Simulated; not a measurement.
# GaPNH (singlet): PBE, r2SCAN, PBE0 over a scan of the distance Ga1–P2, cc-pVDZ

How well do these functionals follow the top wave-function level for GaPNH (singlet) over a scan of the distance Ga1–P2?

Method: cc-pVDZ, all electrons in the functionals; program: unnamed code, Gaussian basis.

Plan: PBE, r2SCAN, PBE0, at 2.279 Å; 2.643 Å; 2.869 Å; 3.233 Å; 3.506 Å; 3.902 Å; 4.699 Å; 5.405 Å; 6.253 Å; 7.694 Å; 9.539 Å.

23 further runs of the same task are left out: 2 for a known fault of the program, 19 that didn't finish, 2 set aside as unsound or not needed.

**1. What is computed**

The geometry derives from a PBE0/def2-TZVP stationary point (not a proven minimum). One bond is set to the value named and the two fragments are kept rigid. No spin-orbit coupling is included. The filled d shell of Ga may be among the frozen orbitals whatever the setting's name suggests; the logs give the count.

4 atoms, charge 0, spin multiplicity 1.

Atoms are counted from 1 here; the program's logs count them from 0.

Bond lengths: Ga1–H4 1.712 Å, P2–N3 1.484 Å.

No dispersion term is added.

The geometry shown and the zero of energy belong to the point 2.869 Å. The yardstick, UCCSD(T), and other wave-function levels (R restricted, U unrestricted, valence and pair active spaces) come from earlier runs.

**2. PBE, 2.279 Å**

Contents of in.yaml:

```yaml
crystal:
  periodic: [false, false, false]
  atoms:
    - {symbol: Ga, position_ang: [-0.000001, -0.005852, 1.067623]}
    - {symbol: P, position_ang: [-0.000001, -0.133977, -1.207773]}
    - {symbol: N, position_ang: [0.000007, 0.226843, -2.647097]}
    - {symbol: H, position_ang: [0.000024, 1.369613, 0.048103]}
basis:
  gaussian: {orbitals: cc-pVDZ}
magnetization: {spin_polarized: true, initial_magnetization: 0}
hamiltonian: {xc: {name: PBE}}
output: {orbitals: {seedname: orbitals}}
```

On the command line:

```console
> dft run in.yaml --threads 1 --pin off --events-out ev --progress --plain --max-ram 2393MiB
```

Log, shortened:

```text
Functional definition: PBE
  name "PBE"
  cite "Perdew, Burke & Ernzerhof, Phys. Rev. Lett. 77, 3865 (1996) doi:10.1103/PhysRevLett.77.3865"
  parent pbe
[...]
695 factors; integrals over basis functions are off by at most 1.2e-3 eV
[...]
mean field -63155.59671163 eV, -2320.9253707513 hartree, gradient 1.3e-5 eV, S^2 0.000000; 4 other end points of the search recorded, 0 dependent functions left out
reference -63155.59674011 eV, -2320.9253717980 hartree; 27, 27 occupied and 37, 37 virtual orbitals, 695 factors
Total energy: -63155.59674011 eV, -2320.9253717980 hartree
```

Run time: 2.7 s. Hardware: 1 thread of Intel Xeon 6975P-C, shared host.

From the report: ⟨S²⟩ of the determinant 0.000 (pure singlet: 0.00).

**3. PBE, 2.643 Å**

Contents of in.yaml:

```yaml
crystal:
  periodic: [false, false, false]
  atoms:
    - {symbol: Ga, position_ang: [0.000000, 0.002103, 1.208897]}
    - {symbol: P, position_ang: [-0.000003, -0.146486, -1.429923]}
    - {symbol: N, position_ang: [0.000005, 0.214334, -2.869247]}
    - {symbol: H, position_ang: [0.000027, 1.377568, 0.189377]}
basis:
  gaussian: {orbitals: cc-pVDZ}
magnetization: {spin_polarized: true, initial_magnetization: 0}
hamiltonian: {xc: {name: PBE}}
output: {orbitals: {seedname: orbitals}}
```

Same command.

Log, shortened:

```text
Functional definition: PBE
  name "PBE"
  cite "Perdew, Burke & Ernzerhof, Phys. Rev. Lett. 77, 3865 (1996) doi:10.1103/PhysRevLett.77.3865"
  parent pbe
[...]
694 factors; integrals over basis functions are off by at most 1.0e-3 eV
[...]
mean field -63156.05771935 eV, -2320.9423124727 hartree, gradient 1.6e-5 eV, S^2 0.000000; 0 other end points of the search recorded, 0 dependent functions left out
reference -63156.05774894 eV, -2320.9423135601 hartree; 27, 27 occupied and 37, 37 virtual orbitals, 694 factors
Total energy: -63156.05774894 eV, -2320.9423135601 hartree
```

It took 1.3 s on 1 thread of Intel Xeon 6975P-C, shared host.

From the report: ⟨S²⟩ of the determinant 0.000 (pure singlet: 0.00).

**4. PBE, 2.869 Å**

Contents of in.yaml:

```yaml
crystal:
  periodic: [false, false, false]
  atoms:
    - {symbol: Ga, position_ang: [0.000013, -0.353433, 2.046784]}
    - {symbol: P, position_ang: [-0.000005, -0.514710, -0.817362]}
    - {symbol: N, position_ang: [0.000032, -0.153890, -2.256686]}
    - {symbol: H, position_ang: [-0.000039, 1.022032, 1.027264]}
basis:
  gaussian: {orbitals: cc-pVDZ}
magnetization: {spin_polarized: true, initial_magnetization: 0}
hamiltonian: {xc: {name: PBE}}
output: {orbitals: {seedname: orbitals}}
```

The command is unchanged.

Log, shortened:

```text
Functional definition: PBE
  name "PBE"
  cite "Perdew, Burke & Ernzerhof, Phys. Rev. Lett. 77, 3865 (1996) doi:10.1103/PhysRevLett.77.3865"
  parent pbe
[...]
694 factors; integrals over basis functions are off by at most 1.0e-3 eV
[...]
mean field -63156.08657192 eV, -2320.9433727852 hartree, gradient 2.3e-5 eV, S^2 0.000000; 0 other end points of the search recorded, 0 dependent functions left out
reference -63156.08660170 eV, -2320.9433738794 hartree; 27, 27 occupied and 37, 37 virtual orbitals, 694 factors
Total energy: -63156.08660170 eV, -2320.9433738794 hartree
```

It took 1.6 s on 1 thread of Intel Xeon 6975P-C, shared host.

From the report: ⟨S²⟩ of the determinant 0.000 (pure singlet: 0.00).

**5. PBE, 3.233 Å**

Contents of in.yaml:

```yaml
crystal:
  periodic: [false, false, false]
  atoms:
    - {symbol: Ga, position_ang: [0.000014, -0.343192, 2.228654]}
    - {symbol: P, position_ang: [-0.000006, -0.524951, -0.999232]}
    - {symbol: N, position_ang: [0.000031, -0.164131, -2.438556]}
    - {symbol: H, position_ang: [-0.000038, 1.032273, 1.209134]}
basis:
  gaussian: {orbitals: cc-pVDZ}
magnetization: {spin_polarized: true, initial_magnetization: 0}
hamiltonian: {xc: {name: PBE}}
output: {orbitals: {seedname: orbitals}}
```

The command is unchanged.

Log, shortened:

```text
Functional definition: PBE
  name "PBE"
  cite "Perdew, Burke & Ernzerhof, Phys. Rev. Lett. 77, 3865 (1996) doi:10.1103/PhysRevLett.77.3865"
  parent pbe
[...]
696 factors; integrals over basis functions are off by at most 1.0e-3 eV
[...]
mean field -63156.03957281 eV, -2320.9416455997 hartree, gradient 7.3e-5 eV, S^2 0.000000; 0 other end points of the search recorded, 0 dependent functions left out
reference -63156.03960307 eV, -2320.9416467117 hartree; 27, 27 occupied and 37, 37 virtual orbitals, 696 factors
Total energy: -63156.03960307 eV, -2320.9416467117 hartree
```

It took 1.7 s on 1 thread of Intel Xeon 6975P-C, shared host.

From the report: ⟨S²⟩ of the determinant 0.000 (pure singlet: 0.00).

From 2.869 Å: +1.1 kcal/mol.

**6. PBE, 3.506 Å**

Contents of in.yaml:

```yaml
crystal:
  periodic: [false, false, false]
  atoms:
    - {symbol: Ga, position_ang: [0.000015, -0.335518, 2.364938]}
    - {symbol: P, position_ang: [-0.000007, -0.532625, -1.135516]}
    - {symbol: N, position_ang: [0.000030, -0.171805, -2.574840]}
    - {symbol: H, position_ang: [-0.000037, 1.039947, 1.345418]}
basis:
  gaussian: {orbitals: cc-pVDZ}
magnetization: {spin_polarized: true, initial_magnetization: 0}
hamiltonian: {xc: {name: PBE}}
output: {orbitals: {seedname: orbitals}}
```

The command is unchanged.

Log, shortened:

```text
Functional definition: PBE
  name "PBE"
  cite "Perdew, Burke & Ernzerhof, Phys. Rev. Lett. 77, 3865 (1996) doi:10.1103/PhysRevLett.77.3865"
  parent pbe
[...]
697 factors; integrals over basis functions are off by at most 1.0e-3 eV
[...]
mean field -63155.99635590 eV, -2320.9400574076 hartree, gradient 3.2e-5 eV, S^2 0.000000; 0 other end points of the search recorded, 0 dependent functions left out
reference -63155.99638685 eV, -2320.9400585448 hartree; 27, 27 occupied and 37, 37 virtual orbitals, 697 factors
Total energy: -63155.99638685 eV, -2320.9400585448 hartree
```

It took 1.3 s on 1 thread of Intel Xeon 6975P-C, shared host.

From the report: ⟨S²⟩ of the determinant 0.000 (pure singlet: 0.00).

From 2.869 Å: +2.1 kcal/mol.

**7. PBE, 3.902 Å**

Contents of in.yaml:

```yaml
crystal:
  periodic: [false, false, false]
  atoms:
    - {symbol: Ga, position_ang: [0.000016, -0.324386, 2.562625]}
    - {symbol: P, position_ang: [-0.000008, -0.543756, -1.333203]}
    - {symbol: N, position_ang: [0.000029, -0.182936, -2.772527]}
    - {symbol: H, position_ang: [-0.000036, 1.051079, 1.543105]}
basis:
  gaussian: {orbitals: cc-pVDZ}
magnetization: {spin_polarized: true, initial_magnetization: 0}
hamiltonian: {xc: {name: PBE}}
output: {orbitals: {seedname: orbitals}}
```

Launched as before.

Log, shortened:

```text
Functional definition: PBE
  name "PBE"
  cite "Perdew, Burke & Ernzerhof, Phys. Rev. Lett. 77, 3865 (1996) doi:10.1103/PhysRevLett.77.3865"
  parent pbe
[...]
698 factors; integrals over basis functions are off by at most 1.0e-3 eV
[...]
mean field -63155.94934782 eV, -2320.9383298922 hartree, gradient 4.7e-5 eV, S^2 0.000000; 0 other end points of the search recorded, 0 dependent functions left out
reference -63155.94937998 eV, -2320.9383310744 hartree; 27, 27 occupied and 37, 37 virtual orbitals, 698 factors
Total energy: -63155.94937998 eV, -2320.9383310744 hartree
```

Run time: 1.3 s. Hardware: 1 thread of Intel Xeon 6975P-C, shared host.

From the report: ⟨S²⟩ of the determinant 0.000 (pure singlet: 0.00).

From 2.869 Å: +3.2 kcal/mol.

**8. PBE, 4.699 Å**

Contents of in.yaml:

```yaml
crystal:
  periodic: [false, false, false]
  atoms:
    - {symbol: Ga, position_ang: [0.000018, -0.301983, 2.960495]}
    - {symbol: P, position_ang: [-0.000011, -0.566160, -1.731073]}
    - {symbol: N, position_ang: [0.000026, -0.205340, -3.170397]}
    - {symbol: H, position_ang: [-0.000034, 1.073482, 1.940975]}
basis:
  gaussian: {orbitals: cc-pVDZ}
magnetization: {spin_polarized: true, initial_magnetization: 0}
hamiltonian: {xc: {name: PBE}}
output: {orbitals: {seedname: orbitals}}
```

Launched as before.

Log, shortened:

```text
Functional definition: PBE
  name "PBE"
  cite "Perdew, Burke & Ernzerhof, Phys. Rev. Lett. 77, 3865 (1996) doi:10.1103/PhysRevLett.77.3865"
  parent pbe
[...]
697 factors; integrals over basis functions are off by at most 1.1e-3 eV
[...]
mean field -63155.90240038 eV, -2320.9366046057 hartree, gradient 8.8e-6 eV, S^2 0.000000; 1 other end points of the search recorded, 0 dependent functions left out
reference -63155.90243429 eV, -2320.9366058519 hartree; 27, 27 occupied and 37, 37 virtual orbitals, 697 factors
Total energy: -63155.90243429 eV, -2320.9366058519 hartree
```

Wall time 1.3 s (1 thread of Intel Xeon 6975P-C, shared host).

From the report: ⟨S²⟩ of the determinant 0.000 (pure singlet: 0.00).

From 2.869 Å: +4.2 kcal/mol.

**9. PBE, 5.405 Å**

Contents of in.yaml:

```yaml
crystal:
  periodic: [false, false, false]
  atoms:
    - {symbol: Ga, position_ang: [0.000021, -0.282137, 3.312937]}
    - {symbol: P, position_ang: [-0.000013, -0.586005, -2.083515]}
    - {symbol: N, position_ang: [0.000024, -0.225185, -3.522839]}
    - {symbol: H, position_ang: [-0.000031, 1.093328, 2.293417]}
basis:
  gaussian: {orbitals: cc-pVDZ}
magnetization: {spin_polarized: true, initial_magnetization: 0}
hamiltonian: {xc: {name: PBE}}
output: {orbitals: {seedname: orbitals}}
```

The command is unchanged.

Log, shortened:

```text
Functional definition: PBE
  name "PBE"
  cite "Perdew, Burke & Ernzerhof, Phys. Rev. Lett. 77, 3865 (1996) doi:10.1103/PhysRevLett.77.3865"
  parent pbe
[...]
696 factors; integrals over basis functions are off by at most 1.1e-3 eV
[...]
mean field -63155.88732710 eV, -2320.9360506730 hartree, gradient 7.1e-5 eV, S^2 0.000000; 0 other end points of the search recorded, 0 dependent functions left out
reference -63155.88736264 eV, -2320.9360519791 hartree; 27, 27 occupied and 37, 37 virtual orbitals, 696 factors
Total energy: -63155.88736264 eV, -2320.9360519791 hartree
```

Wall time 1.1 s (1 thread of Intel Xeon 6975P-C, shared host).

From the report: ⟨S²⟩ of the determinant 0.000 (pure singlet: 0.00).

From 2.869 Å: +4.6 kcal/mol.

**10. PBE, 6.253 Å**

Contents of in.yaml:

```yaml
crystal:
  periodic: [false, false, false]
  atoms:
    - {symbol: Ga, position_ang: [0.000023, -0.258300, 3.736266]}
    - {symbol: P, position_ang: [-0.000016, -0.609843, -2.506844]}
    - {symbol: N, position_ang: [0.000021, -0.249023, -3.946168]}
    - {symbol: H, position_ang: [-0.000029, 1.117165, 2.716746]}
basis:
  gaussian: {orbitals: cc-pVDZ}
magnetization: {spin_polarized: true, initial_magnetization: 0}
hamiltonian: {xc: {name: PBE}}
output: {orbitals: {seedname: orbitals}}
```

Same command.

Log, shortened:

```text
Functional definition: PBE
  name "PBE"
  cite "Perdew, Burke & Ernzerhof, Phys. Rev. Lett. 77, 3865 (1996) doi:10.1103/PhysRevLett.77.3865"
  parent pbe
[...]
696 factors; integrals over basis functions are off by at most 1.1e-3 eV
[...]
mean field -63155.88144165 eV, -2320.9358343866 hartree, gradient 6.6e-5 eV, S^2 0.000000; 0 other end points of the search recorded, 0 dependent functions left out
reference -63155.88147979 eV, -2320.9358357884 hartree; 27, 27 occupied and 37, 37 virtual orbitals, 696 factors
Total energy: -63155.88147979 eV, -2320.9358357884 hartree
```

Run time: 1.1 s. Hardware: 1 thread of Intel Xeon 6975P-C, shared host.

From the report: ⟨S²⟩ of the determinant 0.000 (pure singlet: 0.00).

From 2.869 Å: +4.7 kcal/mol.

**11. PBE, 7.694 Å**

Contents of in.yaml:

```yaml
crystal:
  periodic: [false, false, false]
  atoms:
    - {symbol: Ga, position_ang: [0.000028, -0.217793, 4.455627]}
    - {symbol: P, position_ang: [-0.000020, -0.650349, -3.226205]}
    - {symbol: N, position_ang: [0.000017, -0.289529, -4.665529]}
    - {symbol: H, position_ang: [-0.000024, 1.157672, 3.436107]}
basis:
  gaussian: {orbitals: cc-pVDZ}
magnetization: {spin_polarized: true, initial_magnetization: 0}
hamiltonian: {xc: {name: PBE}}
output: {orbitals: {seedname: orbitals}}
```

The command is unchanged.

Log, shortened:

```text
Functional definition: PBE
  name "PBE"
  cite "Perdew, Burke & Ernzerhof, Phys. Rev. Lett. 77, 3865 (1996) doi:10.1103/PhysRevLett.77.3865"
  parent pbe
[...]
696 factors; integrals over basis functions are off by at most 1.1e-3 eV
[...]
mean field -63155.88032039 eV, -2320.9357931811 hartree, gradient 5.1e-5 eV, S^2 0.000000; 1 other end points of the search recorded, 0 dependent functions left out
reference -63155.88036209 eV, -2320.9357947135 hartree; 27, 27 occupied and 37, 37 virtual orbitals, 696 factors
Total energy: -63155.88036209 eV, -2320.9357947135 hartree
```

It took 1.1 s on 1 thread of Intel Xeon 6975P-C, shared host.

From the report: ⟨S²⟩ of the determinant 0.000 (pure singlet: 0.00).

From 2.869 Å: +4.8 kcal/mol.

**12. PBE, 9.539 Å**

Contents of in.yaml:

```yaml
crystal:
  periodic: [false, false, false]
  atoms:
    - {symbol: Ga, position_ang: [0.000034, -0.165931, 5.376668]}
    - {symbol: P, position_ang: [-0.000026, -0.702212, -4.147246]}
    - {symbol: N, position_ang: [0.000011, -0.341392, -5.586570]}
    - {symbol: H, position_ang: [-0.000018, 1.209534, 4.357148]}
basis:
  gaussian: {orbitals: cc-pVDZ}
magnetization: {spin_polarized: true, initial_magnetization: 0}
hamiltonian: {xc: {name: PBE}}
output: {orbitals: {seedname: orbitals}}
```

The command is unchanged.

Log, shortened:

```text
Functional definition: PBE
  name "PBE"
  cite "Perdew, Burke & Ernzerhof, Phys. Rev. Lett. 77, 3865 (1996) doi:10.1103/PhysRevLett.77.3865"
  parent pbe
[...]
696 factors; integrals over basis functions are off by at most 1.1e-3 eV
[...]
mean field -63155.88049459 eV, -2320.9357995830 hartree, gradient 5.1e-5 eV, S^2 0.000000; 1 other end points of the search recorded, 0 dependent functions left out
reference -63155.88053911 eV, -2320.9358012189 hartree; 27, 27 occupied and 37, 37 virtual orbitals, 696 factors
Total energy: -63155.88053911 eV, -2320.9358012189 hartree
```

Run time: 1 s. Hardware: 1 thread of Intel Xeon 6975P-C, shared host.

From the report: ⟨S²⟩ of the determinant 0.000 (pure singlet: 0.00).

From 2.869 Å: +4.8 kcal/mol.

**13. r2SCAN, 2.279 Å**

Contents of in.yaml:

```yaml
crystal:
  periodic: [false, false, false]
  atoms:
    - {symbol: Ga, position_ang: [-0.000001, -0.005852, 1.067623]}
    - {symbol: P, position_ang: [-0.000001, -0.133977, -1.207773]}
    - {symbol: N, position_ang: [0.000007, 0.226843, -2.647097]}
    - {symbol: H, position_ang: [0.000024, 1.369613, 0.048103]}
basis:
  gaussian: {orbitals: cc-pVDZ}
magnetization: {spin_polarized: true, initial_magnetization: 0}
hamiltonian: {xc: {name: r2SCAN}}
output: {forces: true}
```

Launched as before.

Log, shortened:

```text
Functional definition: r2SCAN
  name "r2SCAN"
  cite "Furness, Kaplan, Ning, Perdew & Sun, J. Phys. Chem. Lett. 11, 8208 (2020) doi:10.1021/acs.jpclett.0c02405"
  cite "Furness, Kaplan, Ning, Perdew & Sun, J. Phys. Chem. Lett. 11, 9248 (2020) doi:10.1021/acs.jpclett.0c03077"
  parent r2scan
[...]
695 factors; integrals over basis functions are off by at most 1.2e-3 eV
[...]
Total energy: -63167.36039422 eV, -2321.3576781129 hartree
Atom 0 at    -0.000001    -0.005852     1.067623 Å, force    -0.000006    -0.184351     2.671825 eV/Å
Atom 1 at    -0.000001    -0.133977    -1.207773 Å, force    -0.000006    -0.334774     0.251542 eV/Å
Atom 2 at     0.000007     0.226843    -2.647097 Å, force     0.000010     0.399753    -2.807467 eV/Å
Atom 3 at     0.000024     1.369613     0.048103 Å, force     0.000002     0.119372    -0.115899 eV/Å
Dipole moment:    -0.000002    -0.103664     0.543320 e Å
```

Run time: 3.7 s. Hardware: 1 thread of Intel Xeon 6975P-C, shared host.

From the report: ⟨S²⟩ of the determinant 0.000 (pure singlet: 0.00).

**14. r2SCAN, 2.643 Å**

Contents of in.yaml:

```yaml
crystal:
  periodic: [false, false, false]
  atoms:
    - {symbol: Ga, position_ang: [0.000000, 0.002103, 1.208897]}
    - {symbol: P, position_ang: [-0.000003, -0.146486, -1.429923]}
    - {symbol: N, position_ang: [0.000005, 0.214334, -2.869247]}
    - {symbol: H, position_ang: [0.000027, 1.377568, 0.189377]}
basis:
  gaussian: {orbitals: cc-pVDZ}
magnetization: {spin_polarized: true, initial_magnetization: 0}
hamiltonian: {xc: {name: r2SCAN}}
```

Launched as before.

Log, shortened:

```text
Functional definition: r2SCAN
  name "r2SCAN"
  cite "Furness, Kaplan, Ning, Perdew & Sun, J. Phys. Chem. Lett. 11, 8208 (2020) doi:10.1021/acs.jpclett.0c02405"
  cite "Furness, Kaplan, Ning, Perdew & Sun, J. Phys. Chem. Lett. 11, 9248 (2020) doi:10.1021/acs.jpclett.0c03077"
  parent r2scan
[...]
694 factors; integrals over basis functions are off by at most 1.0e-3 eV
[...]
mean field -63167.78446163 eV, -2321.3732623030 hartree, gradient 4.7e-5 eV, S^2 0.000000; 1 other end points of the search recorded, 0 dependent functions left out
reference -63167.78447250 eV, -2321.3732627022 hartree; 27, 27 occupied and 37, 37 virtual orbitals, 694 factors
Total energy: -63167.78447250 eV, -2321.3732627022 hartree
```

Wall time 2.8 s (1 thread of Intel Xeon 6975P-C, shared host).

From the report: ⟨S²⟩ of the determinant 0.000 (pure singlet: 0.00).

**15. r2SCAN, 2.869 Å**

Contents of in.yaml:

```yaml
crystal:
  periodic: [false, false, false]
  atoms:
    - {symbol: Ga, position_ang: [0.000013, -0.353433, 2.046784]}
    - {symbol: P, position_ang: [-0.000005, -0.514710, -0.817362]}
    - {symbol: N, position_ang: [0.000032, -0.153890, -2.256686]}
    - {symbol: H, position_ang: [-0.000039, 1.022032, 1.027264]}
basis:
  gaussian: {orbitals: cc-pVDZ}
magnetization: {spin_polarized: true, initial_magnetization: 0}
hamiltonian: {xc: {name: r2SCAN}}
```

The command is unchanged.

Log, shortened:

```text
Functional definition: r2SCAN
  name "r2SCAN"
  cite "Furness, Kaplan, Ning, Perdew & Sun, J. Phys. Chem. Lett. 11, 8208 (2020) doi:10.1021/acs.jpclett.0c02405"
  cite "Furness, Kaplan, Ning, Perdew & Sun, J. Phys. Chem. Lett. 11, 9248 (2020) doi:10.1021/acs.jpclett.0c03077"
  parent r2scan
[...]
694 factors; integrals over basis functions are off by at most 1.0e-3 eV
[...]
mean field -63167.80803961 eV, -2321.3741287776 hartree, gradient 6.0e-5 eV, S^2 0.000000; 1 other end points of the search recorded, 0 dependent functions left out
reference -63167.80805058 eV, -2321.3741291806 hartree; 27, 27 occupied and 37, 37 virtual orbitals, 694 factors
Total energy: -63167.80805058 eV, -2321.3741291806 hartree
```

Run time: 3.5 s. Hardware: 1 thread of Intel Xeon 6975P-C, shared host.

From the report: ⟨S²⟩ of the determinant 0.000 (pure singlet: 0.00).

**16. r2SCAN, 3.233 Å**

Contents of in.yaml:

```yaml
crystal:
  periodic: [false, false, false]
  atoms:
    - {symbol: Ga, position_ang: [0.000014, -0.343192, 2.228654]}
    - {symbol: P, position_ang: [-0.000006, -0.524951, -0.999232]}
    - {symbol: N, position_ang: [0.000031, -0.164131, -2.438556]}
    - {symbol: H, position_ang: [-0.000038, 1.032273, 1.209134]}
basis:
  gaussian: {orbitals: cc-pVDZ}
magnetization: {spin_polarized: true, initial_magnetization: 0}
hamiltonian: {xc: {name: r2SCAN}}
output: {forces: true}
```

The command is unchanged.

Log, shortened:

```text
Functional definition: r2SCAN
  name "r2SCAN"
  cite "Furness, Kaplan, Ning, Perdew & Sun, J. Phys. Chem. Lett. 11, 8208 (2020) doi:10.1021/acs.jpclett.0c02405"
  cite "Furness, Kaplan, Ning, Perdew & Sun, J. Phys. Chem. Lett. 11, 9248 (2020) doi:10.1021/acs.jpclett.0c03077"
  parent r2scan
[...]
696 factors; integrals over basis functions are off by at most 1.0e-3 eV
[...]
Total energy: -63167.76996288 eV, -2321.3727294836 hartree
Atom 0 at     0.000014    -0.343192     2.228654 Å, force    -0.000007     0.120073    -0.239629 eV/Å
Atom 1 at    -0.000006    -0.524951    -0.999232 Å, force    -0.000040    -0.463502     1.816513 eV/Å
Atom 2 at     0.000031    -0.164131    -2.438556 Å, force     0.000041     0.446082    -1.686676 eV/Å
Atom 3 at    -0.000038     1.032273     1.209134 Å, force     0.000006    -0.102652     0.109792 eV/Å
Dipole moment:    -0.000010    -0.134659     0.687752 e Å
```

Run time: 3.2 s. Hardware: 1 thread of Intel Xeon 6975P-C, shared host.

From the report: ⟨S²⟩ of the determinant 0.000 (pure singlet: 0.00).

From 2.869 Å: +0.9 kcal/mol.

[end of part 1 of 3]
